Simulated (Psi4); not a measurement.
# BrCl (bromine chloride): a chain of runs

Wanted: a structure relaxation (BP86/3-21G), then the harmonic vibrations of BrCl (bromine chloride). Input form: an ASE script.

The results are computed with Psi4 1.11.

**Experimental background.**

NIST CCCBDB quotes, for the gas: dipole moment 0.52 D.

The runs below are set against these values where they give the same quantity.

### 1 The molecule

The species is BrCl (2 atoms), meant as a singlet with charge 0. As SMILES, `ClBr`. The bond length is the measured one. The run starts from this shape.

Bond lengths: Cl1–Br2 2.136 Å.

### 2 A structure relaxation at BP86/3-21G (density fitting) (run 1)

run.py reads:

```python
import numpy as np
from ase.calculators.psi4 import Psi4
from ase import Atoms
from ase.optimize import FIRE

atoms = Atoms(['Cl', 'Br'], positions=[
    [0.000000, 0.000000, 0.000000],
    [0.000000, 0.000000, 2.136065],
])
calc = Psi4(atoms=atoms, method='bp86', basis='3-21G', memory='1600MB', num_threads=1, charge=0, multiplicity=1, label='calc')
atoms.calc = calc

opt = FIRE(atoms)
done = opt.run(fmax=0.01, steps=40)
print('converged:', done)
for s, p in zip(atoms.symbols, atoms.positions):
    print(f'{s:2s} {p[0]:12.6f} {p[1]:12.6f} {p[2]:12.6f}')
```

The run is started by

```sh
python run.py
```

calc.dat, cut to the lines that bear on the results:

```text
[...]
  Running in c1 symmetry.
[...]
  Nuclear repulsion =  133.446112756175239
[...]
  Multiplicity = 1
[...]
  Nalpha       = 26
  Nbeta        = 26
[...]
    Number of basis functions: 36
[...]
   @DF-RKS iter   1: -3019.95822558357941   -1.31040e+00   1.21882e-02 ADIIS/DIIS
[...]
   @DF-RKS iter   9: -3020.03183953288635   -8.64020e-12   6.33779e-09 DIIS
[...]
    Orbital Energies [Eh]
    ---------------------
    Doubly Occupied:
       1A   -477.884087     2A   -100.057930     3A    -61.484651
       4A    -55.181393     5A    -55.173922     6A    -55.173922
       7A     -9.151194     8A     -8.383727     9A     -6.994660
      10A     -6.975125    11A     -6.975125    12A     -6.231831
      13A     -6.206090    14A     -6.206090    15A     -2.407749
      16A     -2.400622    17A     -2.400622    18A     -2.382128
      19A     -2.382117    20A     -0.796676    21A     -0.700803
      22A     -0.405946    23A     -0.328134    24A     -0.328134
      25A     -0.266190    26A     -0.266190
[...]
  @DF-RKS Final Energy: -3020.03183953288635
   => Energetics <=
    Nuclear Repulsion Energy =            133.4461127561752392
    One-Electron Energy =               -4468.5305499368942037
    Two-Electron Energy =                1434.8958146118498007
    DFT Exchange-Correlation Energy =    -119.8432169640172873
    Empirical Dispersion Energy =           0.0000000000000000
    VV10 Nonlocal Energy =                  0.0000000000000000
    Total Energy =                      -3020.0318395328863517
[...]
 Multipole Moments:
 ------------------------------------------------------------------------------------
     Multipole            Electronic (a.u.)      Nuclear  (a.u.)        Total (a.u.)
 ------------------------------------------------------------------------------------
 L = 1.  Multiply by 2.5417464519 to convert [e a0] to [Debye]
 Dipole X            :          0.0000000           -0.0000000            0.0000000
 Dipole Y            :         -0.0000000            0.0000000           -0.0000000
 Dipole Z            :          5.0355001           -4.6080758            0.4274242
 Magnitude           :                                                    0.4274242
[...]
  -Total Gradient:
     Atom            X                  Y                   Z
    ------   -----------------  -----------------  -----------------
       1       -0.000000000000    -0.000000000000    -0.000131247189
       2       -0.000000000000     0.000000000000     0.000059425381
[...]
```

Standard output:

```text
Step     Time          Energy          fmax
FIRE:    0 hh:mm:ss   -82178.833253        4.336606
FIRE:    1 hh:mm:ss   -82179.113316        2.233185
FIRE:    2 hh:mm:ss   -82179.252052        0.063840
FIRE:    3 hh:mm:ss   -82179.166418        1.225808
FIRE:    4 hh:mm:ss   -82179.173797        1.181840
FIRE:    5 hh:mm:ss   -82179.187492        1.091648
FIRE:    6 hh:mm:ss   -82179.205395        0.951186
FIRE:    7 hh:mm:ss   -82179.224439        0.755561
FIRE:    8 hh:mm:ss   -82179.240860        0.500755
FIRE:    9 hh:mm:ss   -82179.250739        0.186518
FIRE:   10 hh:mm:ss   -82179.250958        0.182712
FIRE:   11 hh:mm:ss   -82179.250998        0.179738
FIRE:   12 hh:mm:ss   -82179.251076        0.173839
FIRE:   13 hh:mm:ss   -82179.251186        0.165134
FIRE:   14 hh:mm:ss   -82179.251321        0.153786
FIRE:   15 hh:mm:ss   -82179.251472        0.140004
FIRE:   16 hh:mm:ss   -82179.251629        0.124047
FIRE:   17 hh:mm:ss   -82179.251783        0.106202
FIRE:   18 hh:mm:ss   -82179.251937        0.084663
FIRE:   19 hh:mm:ss   -82179.252072        0.059215
FIRE:   20 hh:mm:ss   -82179.252167        0.029855
FIRE:   21 hh:mm:ss   -82179.252191        0.006749
converged: True
Cl     0.000000     0.000000    -0.111292
Br     0.000000    -0.000000     2.248166
```

It took 35 s on 1 thread of AMD EPYC 7R43 (Zen 3), shared host; peak memory 0.39 GiB.

Steps, from the record of the run:

| step | energy from the first frame kept (eV) | largest force (eV/Å) |
| --- | --- | --- |
| 0 | 0.0000 | 4.3366 |
| 1 | -0.2801 | 2.2332 |
| 2 | -0.4188 | 0.0638 |
| 3 | -0.3332 | 1.2258 |
| 4 | -0.3405 | 1.1818 |
| 5 | -0.3542 | 1.0917 |
| 6 | -0.3721 | 0.9512 |
| 7 | -0.3912 | 0.7556 |
| 8 | -0.4076 | 0.5008 |
| 9 | -0.4175 | 0.1865 |
| 10 | -0.4177 | 0.1827 |
| 11 | -0.4177 | 0.1797 |
| 12 | -0.4178 | 0.1738 |
| 13 | -0.4179 | 0.1651 |
| 14 | -0.4181 | 0.1538 |
| 15 | -0.4182 | 0.1400 |
| 16 | -0.4184 | 0.1240 |
| 17 | -0.4185 | 0.1062 |
| 18 | -0.4187 | 0.0847 |
| 19 | -0.4188 | 0.0592 |
| 20 | -0.4189 | 0.0299 |
| 21 | -0.4189 | 0.0067 |

After the run. Bond lengths: Cl1–Br2 2.359 Å.

### 3 The harmonic vibrations at BP86/3-21G (density fitting) (run 2)

brcl.xyz reads:

```xyz
2
BrCl
Cl     0.000000     0.000000    -0.154800
Br     0.000000     0.000000     2.204657
```

brcl_ase.py reads:

```python
import numpy as np
from ase.calculators.psi4 import Psi4
from ase.io import read
from ase.vibrations import Vibrations

atoms = read('brcl.xyz')
calc = Psi4(atoms=atoms, method='bp86', basis='3-21G', memory='1600MB', num_threads=1, charge=0, multiplicity=1, label='calc')
atoms.calc = calc

vib = Vibrations(atoms, delta=0.01)
vib.run()
vib.summary()
```

The run is started by

```sh
python brcl_ase.py
```

calc.dat, cut to the lines that bear on the results:

```text
[...]
  Running in c1 symmetry.
[...]
  Nuclear repulsion =  132.882951810752445
[...]
  Multiplicity = 1
[...]
  Nalpha       = 26
  Nbeta        = 26
[...]
    Number of basis functions: 36
[...]
   @DF-RKS iter   1: -3019.95813737059552   -1.31535e+00   1.21901e-02 DIIS/ADIIS
[...]
   @DF-RKS iter   9: -3020.03181451534192   -1.27329e-11   6.49807e-09 DIIS
[...]
  @DF-RKS Final Energy: -3020.03181451534192
   => Energetics <=
    Nuclear Repulsion Energy =            132.8829518107524450
    One-Electron Energy =               -4467.4084987568812721
    Two-Electron Energy =                1434.3346468818572248
    DFT Exchange-Correlation Energy =    -119.8409144510700628
    Empirical Dispersion Energy =           0.0000000000000000
    VV10 Nonlocal Energy =                  0.0000000000000000
    Total Energy =                      -3020.0318145153419209
[...]
 Multipole Moments:
 ------------------------------------------------------------------------------------
     Multipole            Electronic (a.u.)      Nuclear  (a.u.)        Total (a.u.)
 ------------------------------------------------------------------------------------
 L = 1.  Multiply by 2.5417464519 to convert [e a0] to [Debye]
 Dipole X            :          0.0000000            0.0000000            0.0000000
 Dipole Y            :         -0.0000000            0.0000000           -0.0000000
 Dipole Z            :          5.0572738           -4.6276049            0.4296689
 Magnitude           :                                                    0.4296689
[...]
  -Total Gradient:
     Atom            X                  Y                   Z
    ------   -----------------  -----------------  -----------------
       1       -0.000000000000     0.000000000000    -0.002502277682
       2       -0.000000000001     0.000000000000     0.002427579734
[...]
```

Standard output:

```text
---------------------
  #    meV     cm^-1
---------------------
  0    0.1i      0.8i
  1    0.1i      0.8i
  2    0.0i      0.2i
  3    0.7       5.3
  4    0.7       5.3
  5   46.0     371.2
---------------------
Zero-point energy: 0.024 eV
```

Wall time 23 s (1 thread of AMD EPYC 7R43 (Zen 3), shared host); peak memory 0.37 GiB.

### 4 Results

| quantity | value |
| --- | --- |
| run 1, BP86/3-21G: total energy at the end | -3020.03184 Eh |
| run 1, BP86/3-21G: dipole moment | 1.09 D |
| run 1, BP86/3-21G: HOMO energy | -7.24 eV |
| run 1, BP86/3-21G: LUMO energy | -5.77 eV |
| run 1, BP86/3-21G: HOMO–LUMO gap | 1.47 eV |
| run 1, BP86/3-21G: bond length | 2.359 Å |

**Reading.** The optimisation (run 1, BP86/3-21G) took 21 steps and changed the energy by -0.419 eV. Experiment gives 0.52 D for the dipole moment (NIST CCCBDB), so the computed value is 0.57 D (109 %) too high.
